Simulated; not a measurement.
# Ti2O: debugging inputs

Aim, for Ti2O: alter the input in ways that users do by mistake, and trace each outcome to its cause.

Method: DFT PBE, scalar-relativistic, plane waves, PAW for the base; runs at other levels say so in their headings and inputs.

2 further runs of the same task are left out: 1 for a broken database entry, 1 set aside as unsound or not needed.

## (1) The starting structure

It takes space group P-3m1 (No. 164, trigonal). Conventional cell: a = 2.919 Å, b = 2.919 Å, c = 4.713 Å, α = 90.00°, β = 90.00°, γ = 120.00°. Ti (site symmetry 3m) is surrounded by 3 O at 2.14 Å. O (site symmetry -3m) is surrounded by 6 Ti at 2.14 Å.

As a file:

```xyz
3
Lattice="2.9194 0.0000 0.0000 -1.4597 2.5283 0.0000 0.0000 0.0000 4.7130" Properties=species:S:1:pos:R:3 pbc="T T T"
Ti    1.4597    0.8428    1.3137
Ti    0.0000    1.6855    3.3993
O     0.0000    0.0000    0.0000
```

Source of the structure: the Crystallography Open Database. It is taken as it stands there.

## (2) The base input

Contents of input.yaml:

```yaml
crystal:
  lattice:
    - [2.9193980238, 0.0, 0.0]
    - [-1.4596990119, 2.5282728524, 0.0]
    - [0.0, 0.0, 4.713]
  atoms:
    - { symbol: Ti, position: [0.6666666667, 0.3333333333, 0.27874] }
    - { symbol: Ti, position: [0.3333333333, 0.6666666667, 0.72126] }
    - { symbol: O, position: [0.0, 0.0, 0.0] }
basis:
  ecutwfc: 420
kpoints:
  mp_grid: { grid: [18, 18, 10] }
hamiltonian:
  xc: pbe
scf:
  occupations: { method: gaussian, width: 0.1 }
output:
  forces: true
  stress: true
  eigenvalues: true
  populations: true
  write_density: true
  write_potential: true
  elf: true
  volumetric_format: npy
```

Its results, from an earlier run: -1856.5239 eV/atom at zero smearing, pressure 11.89 GPa, largest force 1.108 eV/Å, no gap on the mesh, in 7 SCF cycles and 20 s.

Besides its fault, a trial may differ from the base in small things (no populations, a cap on cycles, a coarser mesh, a wider smearing) that keep it short.

## (3) Trial 1

input.yaml: that of step 2 with these lines changed.

```diff
@@ -17,2 +17,4 @@
   occupations: { method: gaussian, width: 0.1 }
+  max_iter: 12
+  convergence: { dr2_threshold: "1e-19 eV" }
 output:
@@ -21,6 +23 @@
   eigenvalues: true
-  populations: true
-  write_density: true
-  write_potential: true
-  elf: true
-  volumetric_format: npy
```

Started as:

```sh
$ dft run input.yaml --threads 1 --pin off --max-ram 2560MiB --backend cpu --events-out ev --progress --plain --runs-dir out
```

Log:

```text
Warning: RAYON_NUM_THREADS=1 ignored (pool sized by the plan → 1); use --threads N
Engine: dft, x86_64-unknown-linux-gnu
Pseudopotentials: kind: paw
Pseudopotential: Ti, paw, valence charge 12, recommended cutoff 420 eV (normal), Ti.paw
Pseudopotential: O, paw, valence charge 6, recommended cutoff 420 eV (normal), O.paw
Functional definition: PBE
  parameter kappa = 0.804
  parameter beta = 0.06672455060314922
  exchange = pbe_x(kappa = kappa, mu = beta*pi^2/3)
  correlation = pbe_c(beta = beta)
Crystal: 3 atoms, lattice volume = 34.787 Å³
Basis set: ecut = 420 eV, 687 PW (Γ), exchange–correlation on 40×40×64 points (8 copies of the dense FFT grid, shifted against one another)
Bands: 19, of which v1, the nominal top of the filled ones, is band 15 counted from 1 (14 counted from 0)
Symmetry: 12 space group operations
Space group: P-3m1 (ITA 164), of the structure as read, at distance tolerance 3.3e-5 Å
k-points: 330 of 3240
Non-local potential: Ti, projectors of the file, l = 0: 3, l = 1: 2, l = 2: 3, l = 3: 1
Non-local potential: O, projectors of the file, l = 0: 2, l = 1: 2, l = 2: 1
PAW form: soft (Blöchl's): semilocal exchange-correlation on the pseudo side does not see the compensation charge
PAW one-centre angular grid: Ti, 590 points (default); XC on 64 Gauss nodes
PAW one-centre angular grid: O, 110 points (default); XC on 64 Gauss nodes
Initial density: superposition of atomic densities (neutral atoms: chi_scale 0, normalization atom), corrected by the library's trained network
Initial wavefunctions: pseudopotential atomic-orbital guess
Functional: x = pbe(κ = 0.804, μ = 0.2195149727645171), c = pbe(β = 0.06672455060314922)
SCF iter   1: F=—  HF=-5569.578736 eV  |F-HF|=—  |Δ(HF+E_count)|=         —  Δρ=7.63e-3  dr2=2.38e-2  ethr=1.77e-3  ⟨swp⟩=4.2  Hψ=23480  notcnv=0
preconditioner: auto → none  [metal: Δε(μ)=0.003 eV  Ē_g=8.114 eV  σ=0.100 eV  W_gap=0.01  n_scr=8 (ndim 8)  ℏωp=23.6 eV  f_vac=0.000  D(μ)=0.83/eV (n_scr^D=2)  sad-step TF]
SCF iter   2: F=—  HF=-5569.576442 eV  |F-HF|=—  |Δ(HF+E_count)|=   2.29e-3  Δρ=4.66e-3  dr2=1.25e-2  ethr=7.95e-5  ⟨swp⟩=1.0  Hψ=8910  notcnv=0
SCF iter   3: F=—  HF=-5569.574517 eV  |F-HF|=—  |Δ(HF+E_count)|=   1.92e-3  Δρ=2.41e-3  dr2=3.27e-3  ethr=4.15e-5  ⟨swp⟩=2.0  Hψ=9559  notcnv=0
SCF iter   4: F=—  HF=-5569.573750 eV  |F-HF|=—  |Δ(HF+E_count)|=   7.67e-4  Δρ=4.07e-4  dr2=8.86e-5  ethr=1.09e-5  ⟨swp⟩=2.0  Hψ=9284  notcnv=0
SCF iter   5: F=—  HF=-5569.573769 eV  |F-HF|=—  |Δ(HF+E_count)|=   1.89e-5  Δρ=1.02e-4  dr2=1.92e-6  ethr=2.95e-7  ⟨swp⟩=2.0  Hψ=9527  notcnv=0
SCF iter   6: F=—  HF=-5569.573770 eV  |F-HF|=—  |Δ(HF+E_count)|=   8.11e-7  Δρ=3.13e-5  dr2=2.03e-7  ethr=6.39e-9  ⟨swp⟩=2.7  Hψ=10368  notcnv=0
SCF iter   7: F=—  HF=-5569.573770 eV  |F-HF|=—  |Δ(HF+E_count)|=   1.05e-8  Δρ=3.93e-6  dr2=1.92e-9  ethr=6.76e-10  ⟨swp⟩=2.0  Hψ=9839  notcnv=0
SCF iter   8: F=—  HF=-5569.573770 eV  |F-HF|=—  |Δ(HF+E_count)|=   1.60e-9  Δρ=6.15e-7  dr2=6.55e-11  ethr=6.40e-12  ⟨swp⟩=2.1  Hψ=8798  notcnv=0
SCF iter   9: F=—  HF=-5569.573770 eV  |F-HF|=—  |Δ(HF+E_count)|=  3.82e-11  Δρ=9.80e-8  dr2=1.18e-12  ethr=2.18e-13 (applied; sched 1.00e-12)  ⟨swp⟩=2.0  Hψ=8580  notcnv=0
SCF iter  10: F=—  HF=-5569.573770 eV  |F-HF|=—  |Δ(HF+E_count)|=  1.82e-12  Δρ=1.65e-8  dr2=3.61e-14  ethr=1.00e-12  ⟨swp⟩=1.0  Hψ=16400  notcnv=0
SCF iter  11: F=—  HF=-5569.573770 eV  |F-HF|=—  |Δ(HF+E_count)|=  9.09e-13  Δρ=1.84e-9  dr2=7.98e-16  ethr=1.00e-12  ⟨swp⟩=1.0  Hψ=16628  notcnv=0
SCF iter  12: F=—  HF=-5569.573770 eV  |F-HF|=—  |Δ(HF+E_count)|=  9.09e-13  Δρ=6.79e-10  dr2=1.35e-16  ethr=1.00e-12  ⟨swp⟩=1.0  Hψ=18589  notcnv=0
Error: did not converge after 12 iterations: dr2 = 1.35e-16 (threshold 1.00e-19), under the density mixer `msr1`, which `scf.mixing.algorithm: auto` chose by the deck's other keys (type `scf.mixing.algorithm: msr1` to keep it); raise `scf.max_iter`, which need not help a stalled SCF, or adjust the mixing (`scf.mixing`) or, under a smearing, its width (`scf.occupations.width`, in either direction: another width is another result); this SCF holds its density and magnetisation to the symmetry operations that it keeps, and cannot end on a state that breaks one of them: if the state sought breaks one, re-run with `crystal.symmetry.detect: false`, without `crystal.symmetry.time_reversal: true`, on a non-collinear deck whose state breaks time reversal, with `crystal.symmetry.time_reversal: false` beside it (there exact exchange or a DFT+U term alone can polarise the run; a magnetic state wants starting moments), where the deck allows it (that run may end on another state, and need not converge either); this run sums exchange and correlation on more points than the dense box has (`basis.xc_grid`), where a deck that converges on the dense box may not converge: try another level (where the key is left out runs that use forces, runs that use the stress, dielectric runs by a finite field, finite-displacement phonons, runs of phonons.displacement_patterns under a GGA or a meta-GGA, phonons by method: dfpt, dielectric runs by the response, runs on support functions, runs on PAW files under a meta-GGA or a hybrid on one, runs at kind: all_electron or under a hybrid on a GGA, runs under a text's formulas of a gradient, and runs on PAW files that evaluate rPW86 or Becke's exchange or LYP's correlation can take a finer level, which can go by the root key accuracy; a number is taken as typed), or, where it is served, `1`, the dense box, on which forces and the stress change with where the atoms sit on the grid; a lower level also moves a field's Born charges, by the response (dielectric, § Limitations, in the input reference) or by a finite field; under a meta-GGA, try another mixer (`scf.mixing.algorithm: anderson` or `broyden`); mind that the stability of the state on which such a run converges can go unchecked at the default of `scf.lower_state_search`; see `basis.xc_grid`, Limitations — the other mixer that `auto` picks from is left to try (`scf.mixing.algorithm: broyden`); it can need more iterations, either can converge an SCF that the other leaves open, and the two can end on different states; the input reference at `scf.mixing.algorithm` says more, and from which start to try it
```

Wall time 17 s (1 thread of Intel Xeon at 2.70GHz, shared host); peak memory 0.46 GiB.

Cause: The run ended without meeting its threshold. The fault is an SCF threshold too tight for the iterations allowed. The residual can't fall so far within the iterations allowed. Remedy: the default threshold.

## (4) Trial 2: an altered input

input.yaml: that of step 2 with these lines changed.

```diff
@@ -17,2 +17,5 @@
   occupations: { method: gaussian, width: 0.1 }
+  max_iter: 2
+  convergence: { accept_max_iter: true }
+  initial_density: { chi_scale: 0, normalization: atom }
 output:
@@ -21,6 +24 @@
   eigenvalues: true
-  populations: true
-  write_density: true
-  write_potential: true
-  elf: true
-  volumetric_format: npy
```

Started as:

```sh
$ dft run input.yaml --threads 1 --pin off --max-ram 2560MiB --backend cpu --events-out ev --progress --plain --runs-dir out
```

Log:

```text
Warning: output.stress: scf.convergence.accept_max_iter lets an SCF close with its threshold on dr2 unmet. What such a close leaves in the stress no threshold then bounds, and a free energy that looks settled does not show it. To mend it, remove scf.convergence.accept_max_iter
settings of this run that can trade accuracy for cost: scf.convergence.accept_max_iter: true. Do not mix this run's numbers with those of runs without the same settings; the input reference describes each key
Warning: RAYON_NUM_THREADS=1 ignored (pool sized by the plan → 1); use --threads N
Engine: dft, x86_64-unknown-linux-gnu
Pseudopotentials: kind: paw
Pseudopotential: Ti, paw, valence charge 12, recommended cutoff 420 eV (normal), Ti.paw
Pseudopotential: O, paw, valence charge 6, recommended cutoff 420 eV (normal), O.paw
Functional definition: PBE
  parameter kappa = 0.804
  parameter beta = 0.06672455060314922
  exchange = pbe_x(kappa = kappa, mu = beta*pi^2/3)
  correlation = pbe_c(beta = beta)
Crystal: 3 atoms, lattice volume = 34.787 Å³
Basis set: ecut = 420 eV, 687 PW (Γ), exchange–correlation on 40×40×64 points (8 copies of the dense FFT grid, shifted against one another)
Bands: 19, of which v1, the nominal top of the filled ones, is band 15 counted from 1 (14 counted from 0)
Symmetry: 12 space group operations
Space group: P-3m1 (ITA 164), of the structure as read, at distance tolerance 3.3e-5 Å
k-points: 330 of 3240
Non-local potential: Ti, projectors of the file, l = 0: 3, l = 1: 2, l = 2: 3, l = 3: 1
Non-local potential: O, projectors of the file, l = 0: 2, l = 1: 2, l = 2: 1
PAW form: soft (Blöchl's): semilocal exchange-correlation on the pseudo side does not see the compensation charge
PAW one-centre angular grid: Ti, 590 points (default); XC on 64 Gauss nodes
PAW one-centre angular grid: O, 110 points (default); XC on 64 Gauss nodes
Initial density: superposition of atomic densities (neutral atoms: chi_scale 0, normalization atom)
Initial wavefunctions: pseudopotential atomic-orbital guess
Functional: x = pbe(κ = 0.804, μ = 0.2195149727645171), c = pbe(β = 0.06672455060314922)
SCF iter   1: F=—  HF=-5570.999882 eV  |F-HF|=—  |Δ(HF+E_count)|=         —  Δρ=1.19e-1  dr2=5.18e0  ethr=3.10e-3  ⟨swp⟩=3.3  Hψ=52287  notcnv=0
preconditioner: auto → none  [metal: Δε(μ)=0.019 eV  Ē_g=9.201 eV  σ=0.100 eV  W_gap=0.11  n_scr=8 (ndim 8)  ℏωp=23.6 eV  f_vac=0.000  D(μ)=0.70/eV (n_scr^D=2)  sad-step TF]
SCF iter   2: F=-5569.109608 eV  HF=-5569.864692 eV  |F-HF|=7.55e-1  |Δ(HF+E_count)|=    1.14e0  Δρ=4.99e-2  dr2=1.11e0  ethr=3.10e-3  ⟨swp⟩=4.2  Hψ=43159  notcnv=0
stopped at the declared iteration budget: scf.max_iter = 2 spent with dr2 = 1.1e0 eV against the standard gate 1.0e-7 eV (scf.convergence.accept_max_iter; the run is reported unconverged — every observable carries the unconverged density's error)
SCF 1 stopped at its iteration budget after 2 iterations (unconverged): F = -5569.109608 eV  dr2 = 1.11e0
SCF stopped at the declared iteration budget after 2 iterations (unconverged)
Free energy (F): -5569.109608 eV
Harris-Foulkes:  -5569.864692 eV  (|F-HF|=7.55e-1)
Internal energy: -5569.105746 eV  (E = F + TS)
E sigma→0 (E₀):  -5569.107677 eV
Entropy (-TS):   -0.003862 eV (-1.287 meV/atom)
Fermi energy:    16.374988 eV
--- Per-component energies (eV) ---
  E_band       = -229.418452
  E_kinetic    = 726.668207
  E_local      = -1652.532621  (includes V_loc(G=0)·N_el)
  E_nonlocal   = 59.967335
  E_hartree    = 668.806507
  E_xc         = -272.818333
  E_vxc        = -343.633393  (∫ρ·V_xc dr)
  E_paw        = -2250.843060  (= ΣΔE_a)
  E_vpaw       = -374.742317  (= ΣTr[D̂ρ^β])
  E_aug_tail   = 0.002763  (compensation charges beyond the density's cutoff)
  E_ewald      = -2848.356544
  E_smearing   = -0.003862  (= −TS)
  E_closure    = -0.000000  (closes the sum)
  Σ components = -5569.109608   (vs F -5569.109608, Δ=0.00e0)
--- Forces (eV/Å), atoms counted from 1 ---
  atom   1  Ti    -0.00000000     0.00000000    -0.77478753
  atom   2  Ti     0.00000000    -0.00000000     0.77478753
  atom   3  O      0.00000000     0.00000000     0.00000000
  max |Σ_I F_I| component: 9.25e-18 eV/Å
--- Stress (GPa, compression-positive) ---
       12.266728       0.000000       0.000000
        0.000000      12.266728       0.000000
        0.000000       0.000000      18.546951
  P = ⅓ Tr σ = 14.3601 GPa (143.601 kbar)
--- Band table (eV; the first three rows and the last of 330) ---
  k-point 0: bands = ["-40.4784", "-40.2858", "-17.3291", "-16.5251", "-16.5251", "-16.3968", "-16.3925", "-16.3925", "-5.1434", "8.3514", "10.2570", "10.2570", "12.0504", "15.6939", "16.8198", "16.8198", "16.8254", "17.2884", "17.2884"]
  k-point 1: bands = ["-40.4758", "-40.2885", "-17.3097", "-16.5239", "-16.5239", "-16.4191", "-16.3937", "-16.3937", "-5.1357", "8.2920", "10.2484", "10.2484", "12.1827", "15.5767", "16.8194", "16.8194", "16.9479", "17.2645", "17.2645"]
  k-point 2: bands = ["-40.4686", "-40.2960", "-17.2540", "-16.5208", "-16.5208", "-16.4827", "-16.3968", "-16.3968", "-5.1155", "8.1490", "10.2263", "10.2263", "12.5409", "15.3132", "16.7408", "16.7408", "17.2130", "17.3782", "17.3782"]
  k-point 329: bands = ["-40.2855", "-40.2855", "-17.0562", "-17.0562", "-16.9516", "-16.8292", "-16.4932", "-16.4932", "-4.6184", "8.5795", "8.5795", "9.0601", "14.3920", "15.2673", "15.2673", "17.7930", "17.7930", "18.1070", "19.3156"]
settings of this run that can trade accuracy for cost: scf.convergence.accept_max_iter: true. Do not mix this run's numbers with those of runs without the same settings; the input reference describes each key
```

Wall time 17 s (1 thread of Intel Xeon at 2.70GHz, shared host); peak memory 0.5 GiB.

Cause: The run ended without meeting its threshold. The fault is an unconverged density accepted at the iteration limit. The numbers come from a density that isn't self-consistent. Remedy: a higher limit and no acceptance.

## (5) Trial 3: an altered input

input.yaml: that of step 2 with these lines changed.

```diff
@@ -15,2 +15,3 @@
   xc: pbe
+  hubbard: { sites: [{ species: Fe, l: d, u_eff: 4.0 }] }
 scf:
@@ -21,6 +22 @@
   eigenvalues: true
-  populations: true
-  write_density: true
-  write_potential: true
-  elf: true
-  volumetric_format: npy
```

Started as:

```sh
$ dft run input.yaml --threads 1 --pin off --max-ram 2560MiB --backend cpu --events-out ev --progress --plain --runs-dir out
```

Log:

```text
Error: inconsistent input (hamiltonian.hubbard.sites[].species, crystal.atoms): hamiltonian.hubbard: Fe is not a species of this cell
```

Wall time 0.19 s (1 thread of Intel Xeon at 2.70GHz, shared host); peak memory 0.089 GiB.

**Diagnosis.** The input was turned down. The fault is a Hubbard U on a species that isn't in the cell. The entry names no atom of the cell. Remedy: the entry removed.

## (6) Trial 4

input.yaml: that of step 2 with these lines changed.

```diff
@@ -16,3 +16,3 @@
 scf:
-  occupations: { method: gaussian, width: 0.1 }
+  occupations: { method: fixed }
 output:
@@ -21,6 +21 @@
   eigenvalues: true
-  populations: true
-  write_density: true
-  write_potential: true
-  elf: true
-  volumetric_format: npy
```

Started as:

```sh
$ dft run input.yaml --threads 1 --pin off --max-ram 2560MiB --backend cpu --events-out ev --progress --plain --runs-dir out
```

Log, shortened:

```text
Warning: RAYON_NUM_THREADS=1 ignored (pool sized by the plan → 1); use --threads N
[...]
Pseudopotentials: kind: paw
Pseudopotential: Ti, paw, valence charge 12, recommended cutoff 420 eV (normal), Ti.paw
Pseudopotential: O, paw, valence charge 6, recommended cutoff 420 eV (normal), O.paw
Functional definition: PBE
[...]
Crystal: 3 atoms, lattice volume = 34.787 Å³
Basis set: ecut = 420 eV, 687 PW (Γ), exchange–correlation on 40×40×64 points (8 copies of the dense FFT grid, shifted against one another)
Bands: 19, of which v1, the nominal top of the filled ones, is band 15 counted from 1 (14 counted from 0)
Symmetry: 12 space group operations
Space group: P-3m1 (ITA 164), of the structure as read, at distance tolerance 3.3e-5 Å
k-points: 330 of 3240
[...]
SCF iter   1: F=—  HF=-5569.536406 eV  |F-HF|=—  |Δ(HF+E_count)|=         —  Δρ=7.92e-3  dr2=2.64e-2  ethr=1.77e-3  ⟨swp⟩=3.2  Hψ=24965  notcnv=0  defer=544
[...]
SCF iter   7: F=-5569.530573 eV  HF=-5569.530573 eV  |F-HF|=1.91e-8  |Δ(HF+E_count)|=   6.42e-7  Δρ=1.39e-5  dr2=2.64e-8  ethr=3.33e-10  ⟨swp⟩=4.5  Hψ=26427  notcnv=0
WARN: a fill by count may have filled part of one level: at k-index 2 the highest filled band, 16.514321 eV, and the lowest empty band, 16.514321 eV, stand 1.421e-14 eV apart, within the solve's uncertainty, 3.162e-4 eV. If they are one level, whatever splits it, however little, can move [...]
SCF converged after 7 iterations
Free energy (F): -5569.530573 eV
[...]
E sigma→0 (E₀):  -5569.530573 eV
Fermi energy:    16.638634 eV
[...]
--- Forces (eV/Å), atoms counted from 1 ---
  atom   1  Ti    -0.00000000     0.00000000    -0.85941114
  atom   2  Ti     0.00000000    -0.00000000     0.85941114
  atom   3  O      0.00000000     0.00000000     0.00000000
[...]
--- Stress (GPa, compression-positive) ---
       10.766733       0.000000      -0.000000
        0.000000      10.766733       0.000000
       -0.000000       0.000000      14.531945
  P = ⅓ Tr σ = 12.0218 GPa (120.218 kbar)
--- Band table (eV; the first three rows and the last of 330) ---
  k-point 0: bands = ["-40.9854", "-40.8032", "-17.7476", "-16.9405", "-16.9405", "-16.8567", "-16.8148", "-16.8148", "-4.9578", "8.5276", "10.3617", "10.3617", "12.4109", "15.6855", "16.5074", "16.5981", "16.5981", "17.0827", "17.0827"]
[...]
```

Run time: 15 s. Hardware: 1 thread of Intel Xeon at 2.70GHz, shared host; peak memory 0.48 GiB.

Cause: The run ends without an error, yet its numbers are not those of the crystal and state that were meant. The fault is fixed occupations on a metal. Bands cross the Fermi level, so no fixed count of filled bands holds at every k-point. It gives an energy at zero smearing 13.7 meV per atom above the sound run's, a pressure of 12.0 GPa against 11.9 and a largest force of 0.86 eV/Å against 1.11. Remedy: a smearing.

## (7) Summary of results

| quantity | value |
| --- | --- |
| trial 1 | an SCF threshold too tight for the iterations allowed: not converged |
| trial 2 | an unconverged density accepted at the iteration limit: not converged |
| trial 3 | a Hubbard U on a species that isn't in the cell: refused |
| trial 4 | fixed occupations on a metal: converged, wrong result |

What this shows: The listed cell is far from this method's equilibrium (11.9 GPa, forces up to 1.11 eV/Å), so its values are not those of the relaxed crystal. Of the 4 altered inputs in this session: 1 refused, 2 not converged or ended by an error and 1 finished with a wrong result. Those that finish are the dangerous kind: their numbers look like results, and only the log's warnings or a comparison with a sound run give them away. Spin polarisation is off in the runs that give these values; a magnetic solution could lie lower.
